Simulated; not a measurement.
# CoO: convergence and cost

Aim, for CoO: sweep the SCF method.

Program: an electronic-structure code. Level of theory: DFT PBE, scalar-relativistic, plane waves, PAW. These are calculated values, not measurements.

1 further run of the same task is left out (set aside as unsound or not needed).

### 1 The starting structure

It takes space group R3m (No. 160, trigonal). The conventional cell has a = 3.204 Å, b = 3.204 Å, c = 7.699 Å, α = 90.00°, β = 90.00°, γ = 120.00°. Co (site symmetry 3m) has 4 O at 1.91 to 1.96 Å as nearest neighbours. Around O (site symmetry 3m) lie 4 Co at 1.91 to 1.96 Å.

As a file:

```xyz
4
Lattice="1.6022 0.9250 5.1329 -1.6022 0.9250 5.1329 0.0000 -1.8501 5.1329" Properties=species:S:1:pos:R:3 pbc="T T T"
Co    0.0000    0.0000   15.3909
Co    0.0000    0.0000    7.6916
O     0.0000    0.0000    5.7822
O     0.0000    0.0000   13.4821
```

The structure comes from the Materials Project (structure only); it is used as listed.

### 2 The base input

File input.yaml:

```yaml
crystal:
  lattice:
    - [1.6022198417, 0.9250420569, 5.1329417806]
    - [-1.6022198417, 0.9250420569, 5.1329417806]
    - [0.0, -1.8500841138, 5.1329417806]
  atoms:
    - { symbol: Co, position: [0.99948773, 0.99948773, 0.99948773], spin: -2.27 }
    - { symbol: Co, position: [0.49949059, 0.49949059, 0.49949059], spin: 2.27 }
    - { symbol: O, position: [0.37549553, 0.37549553, 0.37549553], spin: -0.16 }
    - { symbol: O, position: [0.8755255, 0.8755255, 0.8755255], spin: 0.16 }
basis:
  ecutwfc: 420
kpoints:
  mp_grid: { grid: [12, 12, 12] }
hamiltonian:
  xc: pbe
scf:
  occupations: { method: gaussian, width: 0.01 }
output:
  forces: true
  stress: true
  eigenvalues: true
  populations: true
magnetization:
  spin_polarized: true
```

It was run beforehand and gave: -2846.2630 eV/atom at zero smearing, pressure -0.89 GPa, largest force 0.140 eV/Å, gap on the mesh 0.06 eV, site moments Co -2.07, Co +2.07, O -0.14, O +0.14 μB, in 13 SCF cycles and 52 s.

### 3 SCF method: broyden

input.yaml, as its differences from that of step 2:

```diff
@@ -18,2 +18,6 @@
   occupations: { method: gaussian, width: 0.01 }
+  mixing: { algorithm: broyden }
+  max_iter: 120
+  lower_state_search: "off"
+  initial_density: { chi_scale: 0, normalization: atom }
 output:
```

Command:

```bash
$ dft run input.yaml --threads 1 --pin off --max-ram 2560MiB --backend cpu --events-out ev --progress --plain --runs-dir out
```

The program printed:

```text
Warning: RAYON_NUM_THREADS=1 ignored (pool sized by the plan → 1); use --threads N
basis.fft_grid_basis auto: the FFT boxes are laid along the combinations [[1, 0, -1], [0, 1, -1], [0, 0, 1]] of the cell's own vectors, 3.204, 3.204 and 5.456 Å long. The dense box has 24×24×40 points. Along the cell's own vectors, as sized, it would have 40×40×40, 2.78 times as many. Of the 6 symmetry operations that the crystal satisfies within crystal.symmetry.tolerance (time reversal apart; of a slab, those that keep its plane) the dense box along the cell's own vectors carries 6, and the one as laid loses 4 of those. basis.fft_grid_basis: typed keeps the cell's own vectors: state it where this run's energies or levels are differenced outside the engine with another run's, or held beside a run that keeps those vectors.
Engine: dft, x86_64-unknown-linux-gnu
Pseudopotentials: kind: paw
Pseudopotential: Co, paw, valence charge 17, recommended cutoff 420 eV (normal), Co.paw
Pseudopotential: O, paw, valence charge 6, recommended cutoff 420 eV (normal), O.paw
Functional definition: PBE
  parameter kappa = 0.804
  parameter beta = 0.06672455060314922
  exchange = pbe_x(kappa = kappa, mu = beta*pi^2/3)
  correlation = pbe_c(beta = beta)
Crystal: 4 atoms, lattice volume = 45.646 Å³
Basis set: ecut = 420 eV, 911 PW (Γ), FFT grids on a1−a3, a2−a3, a3, exchange–correlation on 48×48×80 points (8 copies of the dense FFT grid, shifted against one another)
Bands: 31, of which v1, the nominal top of the filled ones, is band 23 counted from 1 (22 counted from 0)
Symmetry: 6 space group operations
Space group: R3m (ITA 160), of the structure as read, at distance tolerance 3.6e-5 Å
Magnetic group: BNS 160.65 (UNI 1295), of the structure as read, at distance tolerance 3.6e-5 Å
k-points: 189 of 1728 (time reversal used)
Non-local potential: Co, projectors of the file, l = 0: 3, l = 1: 2, l = 2: 3, l = 3: 1
Non-local potential: O, projectors of the file, l = 0: 2, l = 1: 2, l = 2: 1
PAW form: soft (Blöchl's): semilocal exchange-correlation on the pseudo side does not see the compensation charge
PAW one-centre angular grid: Co, 590 points (default); XC on 64 Gauss nodes
PAW one-centre angular grid: O, 110 points (default); XC on 64 Gauss nodes
Initial density: superposition of atomic densities (neutral atoms: chi_scale 0, normalization atom)
Starting moments: Σ|m| = 4.86 μB on 4 of 4 sites
Starting magnetic order: compensated ferrimagnet; no operation exchanges its spin sublattices
Initial wavefunctions: pseudopotential atomic-orbital guess
Functional: x = pbe(κ = 0.804, μ = 0.2195149727645171), c = pbe(β = 0.06672455060314922)
SCF iter   1: F=—  HF=-11386.123604 eV  |F-HF|=—  |Δ(HF+E_count)|=         —  Δρ=7.64e-2 (↑7.64e-2 ↓7.64e-2)  dr2=6.43e0  dr2_m=8.84e-1  M=0.000 μB ∫|m|=4.984 μB  β_m=0.30  ethr=3.10e-3  ⟨swp⟩=5.0  Hψ=42843  notcnv=0
preconditioner: auto → Kerker (q_TF=auto, 2.732 Å⁻¹)  [metal: Δε(μ)=0.000 eV  Ē_g=11.484 eV  σ=0.010 eV  W_gap=0.01  n_scr=16 (ndim 8)  ℏωp=30.1 eV  f_vac=0.000  D(μ)=3.43/eV (n_scr^D=36)]
spin=Collinear: Kerker preconditioning applied to the charge; magnetization (m = ρ↑ − ρ↓) channel mixes plain (no charge-response kernel on spin).
SCF iter   2: F=—  HF=-11385.163813 eV  |F-HF|=—  |Δ(HF+E_count)|=   9.60e-1  Δρ=4.23e-2 (↑4.23e-2 ↓4.23e-2)  dr2=1.90e0  dr2_m=2.87e-1  M=0.000 μB ∫|m|=4.849 μB  β_m=1.00  ethr=3.10e-3  ⟨swp⟩=2.0  Hψ=20825  notcnv=0  defer=1100  κ⁻¹=1.0e0(r=1)
preconditioner: auto → none  [insulator: Δε(μ)=0.017 eV  Ē_g=11.260 eV  σ=0.010 eV  W_gap=0.76  n_scr=16 (ndim 8)  ℏωp=30.1 eV  f_vac=0.000  D(μ)=1.08/eV (n_scr^D=2)  ε∞_Penn≈8.1]
SCF iter   3: F=—  HF=-11384.817906 eV  |F-HF|=—  |Δ(HF+E_count)|=   3.46e-1  Δρ=1.76e-2 (↑1.76e-2 ↓1.76e-2)  dr2=2.59e-1  dr2_m=1.02e-2  M=0.001 μB ∫|m|=4.813 μB  β_m=0.30  ethr=3.10e-3  ⟨swp⟩=2.2  Hψ=17881  notcnv=0  defer=1100  κ⁻¹=1.0e-1(r=2)
SCF iter   4: F=—  HF=-11384.900617 eV  |F-HF|=—  |Δ(HF+E_count)|=   8.27e-2  Δρ=1.27e-2 (↑1.23e-2 ↓1.27e-2)  dr2=9.57e-2  dr2_m=1.19e-2  M=-0.007 μB ∫|m|=4.799 μB  β_m=0.30  ethr=5.62e-4  ⟨swp⟩=2.0  Hψ=16368  notcnv=0  defer=1096  κ⁻¹=1.6e-2(r=3)
SCF iter   5: F=—  HF=-11384.959720 eV  |F-HF|=—  |Δ(HF+E_count)|=   5.91e-2  Δρ=7.22e-3 (↑7.22e-3 ↓6.49e-3)  dr2=5.08e-2  dr2_m=7.43e-3  M=0.032 μB ∫|m|=4.836 μB  β_m=0.30  ethr=2.08e-4  ⟨swp⟩=2.9  Hψ=17841  notcnv=0  defer=1096  κ⁻¹=9.1e-3(r=4)
SCF iter   6: F=—  HF=-11384.993799 eV  |F-HF|=—  |Δ(HF+E_count)|=   3.41e-2  Δρ=4.54e-3 (↑4.28e-3 ↓4.54e-3)  dr2=3.23e-3  dr2_m=5.90e-3  M=0.007 μB ∫|m|=4.875 μB  β_m=1.00  ethr=1.10e-4  ⟨swp⟩=2.0  Hψ=12544  notcnv=0  defer=1096  κ⁻¹=2.2e-5(r=5)
SCF iter   7: F=—  HF=-11385.016203 eV  |F-HF|=—  |Δ(HF+E_count)|=   2.24e-2  Δρ=3.93e-3 (↑3.85e-3 ↓3.93e-3)  dr2=8.05e-3  dr2_m=1.15e-3  M=0.000 μB ∫|m|=4.911 μB  β_m=0.30  ethr=7.03e-6  ⟨swp⟩=2.2  Hψ=23340  notcnv=0  defer=1090  κ⁻¹=1.3e-5(r=6)
SCF iter   8: F=—  HF=-11385.031837 eV  |F-HF|=—  |Δ(HF+E_count)|=   1.56e-2  Δρ=3.51e-3 (↑3.51e-3 ↓2.67e-3)  dr2=5.00e-3  dr2_m=1.10e-3  M=0.000 μB ∫|m|=4.918 μB  β_m=0.30  ethr=7.03e-6  ⟨swp⟩=2.2  Hψ=18416  notcnv=0  defer=1090  κ⁻¹=8.8e-6(r=7)
SCF iter   9: F=—  HF=-11385.040582 eV  |F-HF|=—  |Δ(HF+E_count)|=   8.74e-3  Δρ=3.27e-3 (↑3.27e-3 ↓2.45e-3)  dr2=4.76e-3  dr2_m=1.02e-3  M=0.000 μB ∫|m|=4.926 μB  β_m=0.30  ethr=7.03e-6  ⟨swp⟩=2.0  Hψ=13523  notcnv=0  defer=1090  κ⁻¹=8.1e-6(r=8)
SCF iter  10: F=—  HF=-11385.045594 eV  |F-HF|=—  |Δ(HF+E_count)|=   5.01e-3  Δρ=3.16e-3 (↑3.16e-3 ↓2.48e-3)  dr2=4.79e-3  dr2_m=8.67e-4  M=0.000 μB ∫|m|=4.932 μB  β_m=0.30  ethr=7.03e-6  ⟨swp⟩=2.0  Hψ=12441  notcnv=0  defer=1090  κ⁻¹=1.1e-6(r=8)
SCF iter  11: F=—  HF=-11385.048424 eV  |F-HF|=—  |Δ(HF+E_count)|=   2.83e-3  Δρ=2.91e-3 (↑2.91e-3 ↓2.38e-3)  dr2=4.32e-3  dr2_m=6.69e-4  M=0.000 μB ∫|m|=4.936 μB  β_m=0.30  ethr=7.03e-6  ⟨swp⟩=2.0  Hψ=12111  notcnv=0  defer=1084  κ⁻¹=3.2e-6(r=8)
SCF iter  12: F=—  HF=-11385.050025 eV  |F-HF|=—  |Δ(HF+E_count)|=   1.60e-3  Δρ=2.65e-3 (↑2.65e-3 ↓2.23e-3)  dr2=3.78e-3  dr2_m=4.89e-4  M=0.000 μB ∫|m|=4.939 μB  β_m=0.30  ethr=7.03e-6  ⟨swp⟩=1.6  Hψ=11035  notcnv=0  defer=1084  κ⁻¹=4.1e-8(r=8)
SCF iter  13: F=—  HF=-11385.051554 eV  |F-HF|=—  |Δ(HF+E_count)|=   1.53e-3  Δρ=3.25e-3 (↑3.25e-3 ↓2.83e-3)  dr2=6.59e-3  dr2_m=4.58e-4  M=0.000 μB ∫|m|=4.944 μB  β_m=0.30  ethr=7.03e-6  ⟨swp⟩=2.0  Hψ=11623  notcnv=0  defer=1084  κ⁻¹=5.5e-7(r=8)
SCF iter  14: F=—  HF=-11385.051804 eV  |F-HF|=—  |Δ(HF+E_count)|=   2.50e-4  Δρ=2.69e-3 (↑2.69e-3 ↓2.40e-3)  dr2=4.70e-3  dr2_m=2.78e-4  M=0.000 μB ∫|m|=4.946 μB  β_m=0.30  ethr=7.03e-6  ⟨swp⟩=1.0  Hψ=10680  notcnv=0  defer=1084  κ⁻¹=4.5e-6(r=8)
SCF iter  15: F=—  HF=-11385.051415 eV  |F-HF|=—  |Δ(HF+E_count)|=   3.89e-4  Δρ=9.95e-4 (↑9.95e-4 ↓9.28e-4)  dr2=5.03e-4  dr2_m=1.72e-4  M=-0.000 μB ∫|m|=4.937 μB  β_m=0.30  ethr=7.03e-6  ⟨swp⟩=2.1  Hψ=18143  notcnv=0  defer=1084
Mixer restart at iter 15: flushing history
spin-set hold released at iteration 15 (site moments contracting): the magnetisation degrees of freedom join the quasi-Newton model from the next iteration; the mixer history was flushed
SCF iter  16: F=—  HF=-11385.051508 eV  |F-HF|=—  |Δ(HF+E_count)|=   9.31e-5  Δρ=8.48e-4 (↑8.48e-4 ↓6.85e-4)  dr2=2.11e-4  dr2_m=1.51e-4  M=0.000 μB ∫|m|=4.942 μB  β_m=0.30  ethr=1.09e-6  ⟨swp⟩=2.0  Hψ=17797  notcnv=0  defer=1084  κ⁻¹=1.0e0(r=1)
SCF iter  17: F=—  HF=-11385.051566 eV  |F-HF|=—  |Δ(HF+E_count)|=   5.74e-5  Δρ=6.52e-4 (↑5.00e-4 ↓6.52e-4)  dr2=9.25e-5  dr2_m=1.01e-4  M=-0.000 μB ∫|m|=4.941 μB  β_m=0.30  ethr=4.59e-7  ⟨swp⟩=2.1  Hψ=13374  notcnv=0  defer=1084  κ⁻¹=1.1e-1(r=2)
SCF iter  18: F=—  HF=-11385.051634 eV  |F-HF|=—  |Δ(HF+E_count)|=   6.87e-5  Δρ=5.48e-4 (↑5.48e-4 ↓3.96e-4)  dr2=6.02e-5  dr2_m=7.19e-5  M=0.000 μB ∫|m|=4.942 μB  β_m=0.30  ethr=2.01e-7  ⟨swp⟩=2.2  Hψ=12838  notcnv=0  defer=1084  κ⁻¹=2.0e-2(r=3)
SCF iter  19: F=—  HF=-11385.051747 eV  |F-HF|=—  |Δ(HF+E_count)|=   1.12e-4  Δρ=2.82e-4 (↑2.51e-4 ↓2.82e-4)  dr2=5.47e-6  dr2_m=2.78e-5  M=-0.000 μB ∫|m|=4.943 μB  β_m=0.30  ethr=1.31e-7  ⟨swp⟩=2.1  Hψ=15242  notcnv=0  defer=1084  κ⁻¹=7.1e-3(r=4)
SCF iter  20: F=—  HF=-11385.051795 eV  |F-HF|=—  |Δ(HF+E_count)|=   4.87e-5  Δρ=1.46e-4 (↑1.46e-4 ↓1.43e-4)  dr2=2.97e-6  dr2_m=4.73e-6  M=0.000 μB ∫|m|=4.944 μB  β_m=0.30  ethr=1.19e-8  ⟨swp⟩=2.0  Hψ=19340  notcnv=0  defer=1084  κ⁻¹=3.6e-4(r=5)
SCF iter  21: F=—  HF=-11385.051802 eV  |F-HF|=—  |Δ(HF+E_count)|=   6.24e-6  Δρ=4.12e-5 (↑3.72e-5 ↓4.12e-5)  dr2=2.94e-7  dr2_m=2.97e-7  M=0.000 μB ∫|m|=4.945 μB  β_m=0.30  ethr=6.46e-9  ⟨swp⟩=2.0  Hψ=19366  notcnv=0  defer=1084  κ⁻¹=1.3e-5(r=6)
iter 22 met the thresholds in force, and the SCF goes on: an eigenvalue changes by 0.57 meV, over its tolerance of 0.50 meV (output.eigenvalues, Limitations)
SCF iter  22: F=-11385.051802 eV  HF=-11385.051802 eV  |F-HF|=1.97e-8  |Δ(HF+E_count)|=   2.37e-7  Δρ=1.35e-5 (↑1.35e-5 ↓9.97e-6)  dr2=3.40e-8  dr2_m=4.29e-8  M=0.000 μB ∫|m|=4.945 μB  β_m=0.30  ethr=2.17e-10  ⟨swp⟩=8.6  Hψ=55046  notcnv=0  κ⁻¹=7.8e-6(r=7)
SCF iter  23: F=-11385.051802 eV  HF=-11385.051802 eV  |F-HF|=8.16e-9  |Δ(HF+E_count)|=   3.85e-8  Δρ=7.30e-6 (↑6.62e-6 ↓7.30e-6)  dr2=6.38e-9  dr2_m=1.41e-8  M=0.000 μB ∫|m|=4.945 μB  ethr=7.40e-11  ⟨swp⟩=2.0  Hψ=33899  notcnv=0
SCF 1 converged in 23 iterations: F = -11385.051802 eV  dr2 = 6.38e-9
this state was not tested for a lower state beside it, because the mixer in use, unlike msr1, does not test its closes by its own steps (another_mixer; see scf.mixing.algorithm and scf.lower_state_search)
SCF converged after 23 iterations
an eigenvalue changed by more than its tolerance at an iteration that met the thresholds in force, so the SCF went on 1 time: the last check found none over its tolerance
Magnetization: 0.0000 μB (23.0000 up, 23.0000 down)
Absolute magnetization: 4.9444 μB (∫|ρ↑−ρ↓|, with the PAW one-centre terms)
Spin contamination: 2.4907 ħ² per cell (⟨S²⟩ above its minimum at these occupations)
Per-site moments (μB) at R_I (Å): [(-2.066168070485522, 0.7874100006093925), (2.066535603260938, 0.7876185372767301), (-0.1448545189044927, 0.7876185372767301), (0.14476799137973437, 0.7874100006093925)]
Free energy (F): -11385.051802 eV
Harris-Foulkes:  -11385.051802 eV  (|F-HF|=8.16e-9)
Internal energy: -11385.051802 eV  (E = F + TS)
E sigma→0 (E₀):  -11385.051802 eV
Fermi energy:    11.410774 eV
--- Per-component energies (eV) ---
  E_band       = -733.993643
  E_kinetic    = 1238.789969
  E_local      = -7747.949634  (includes V_loc(G=0)·N_el)
  E_nonlocal   = 1024.338157
  E_hartree    = 3197.644645
  E_xc         = -457.759032
  E_vxc        = -588.200096  (∫ρ·V_xc dr)
  E_paw        = -3352.711299  (= ΣΔE_a)
  E_vpaw       = -1056.264459  (= ΣTr[D̂ρ^β])
  E_aug_tail   = 0.005221  (compensation charges beyond the density's cutoff)
  E_ewald      = -5287.409829
  E_smearing   = -0.000000  (= −TS)
  E_closure    = -0.000000  (closes the sum)
  Σ components = -11385.051802   (vs F -11385.051802, Δ=0.00e0)
--- Forces (eV/Å), atoms counted from 1 ---
  atom   1  Co     0.00000000    -0.00000000    -0.13502830
  atom   2  Co     0.00000000    -0.00000000    -0.13831112
  atom   3  O      0.00000000     0.00000000     0.14026802
  atom   4  O      0.00000000     0.00000000     0.13311372
  max |Σ_I F_I| component: 4.23e-5 eV/Å
--- Stress (GPa, compression-positive) ---
       -0.158988      -0.000000       0.000000
        0.000000      -0.158988      -0.000000
        0.000000      -0.000000      -2.351365
  P = ⅓ Tr σ = -0.8898 GPa (-8.898 kbar)
--- Band table (eV; the first three rows and the last of 378) ---
  k-point 0 ↑: bands = ["-85.3069", "-82.6300", "-48.7452", "-48.5155", "-48.5155", "-46.1179", "-45.9040", "-45.9040", "-8.7584", "-8.0334", "4.3110", "5.2220", "5.2220", "5.3525", "6.1565", "6.1565", "9.1997", "9.1997", "9.5302", "10.3286", "10.3286", "11.0852", "11.0852", "11.4393", "13.0281", "13.3718", "13.3718", "16.9796", "18.6825", "24.7139", "24.7139"]
  k-point 1 ↑: bands = ["-85.3068", "-82.6298", "-48.7451", "-48.5165", "-48.5158", "-46.1178", "-45.9051", "-45.9042", "-8.7214", "-8.0186", "4.3774", "5.1365", "5.2479", "5.3714", "6.0548", "6.1704", "9.1622", "9.1916", "9.4809", "10.2974", "10.3001", "10.9461", "11.0781", "11.7731", "12.9747", "13.2975", "13.3262", "17.2480", "18.7059", "24.0665", "24.7574"]
  k-point 2 ↑: bands = ["-85.3066", "-82.6297", "-48.7448", "-48.5193", "-48.5165", "-46.1175", "-45.9084", "-45.9050", "-8.6180", "-7.9792", "4.5591", "4.9246", "5.3186", "5.4195", "5.8118", "6.2055", "9.0075", "9.1739", "9.3837", "10.2113", "10.2327", "10.7753", "11.0492", "12.3356", "12.9341", "13.1537", "13.1947", "17.9254", "18.7882", "22.9086", "23.7502"]
  k-point 188 ↓: bands = ["-85.3071", "-82.6297", "-48.7452", "-48.5157", "-48.5157", "-46.1176", "-45.9038", "-45.9038", "-8.5281", "-8.2770", "4.4551", "4.8631", "5.2635", "5.2635", "6.1573", "6.1573", "9.1009", "9.1009", "9.9732", "10.1076", "10.1076", "11.3812", "11.3812", "12.2537", "13.3441", "13.3441", "13.8452", "14.3060", "21.6957", "21.9593", "25.1387"]
--- Löwdin populations: 4 sites ---
  site symbol       q [e]    m [muB]
     0     Co     15.9586    -2.2238
     1     Co     15.9588     2.2240
     2      O      6.8913    -0.2089
     3      O      6.8912     0.2088
  spilling = 0.006524 (of n_electrons = 46.000000)
```

Run time: 67 s. Hardware: 1 thread of Intel Xeon Platinum 8488C (Sapphire Rapids), shared host; peak memory 0.65 GiB.

Read-out: -2846.2630 eV/atom at zero smearing, pressure -0.89 GPa, largest force 0.140 eV/Å and a gap of 0.06 eV on the mesh. Site moments in spheres: Co -2.07, Co +2.07, O -0.14, O +0.14 μB; cell moment 0.00 μB. The log warns that the state wasn't tested for a lower one.

[end of part 1 of 4]
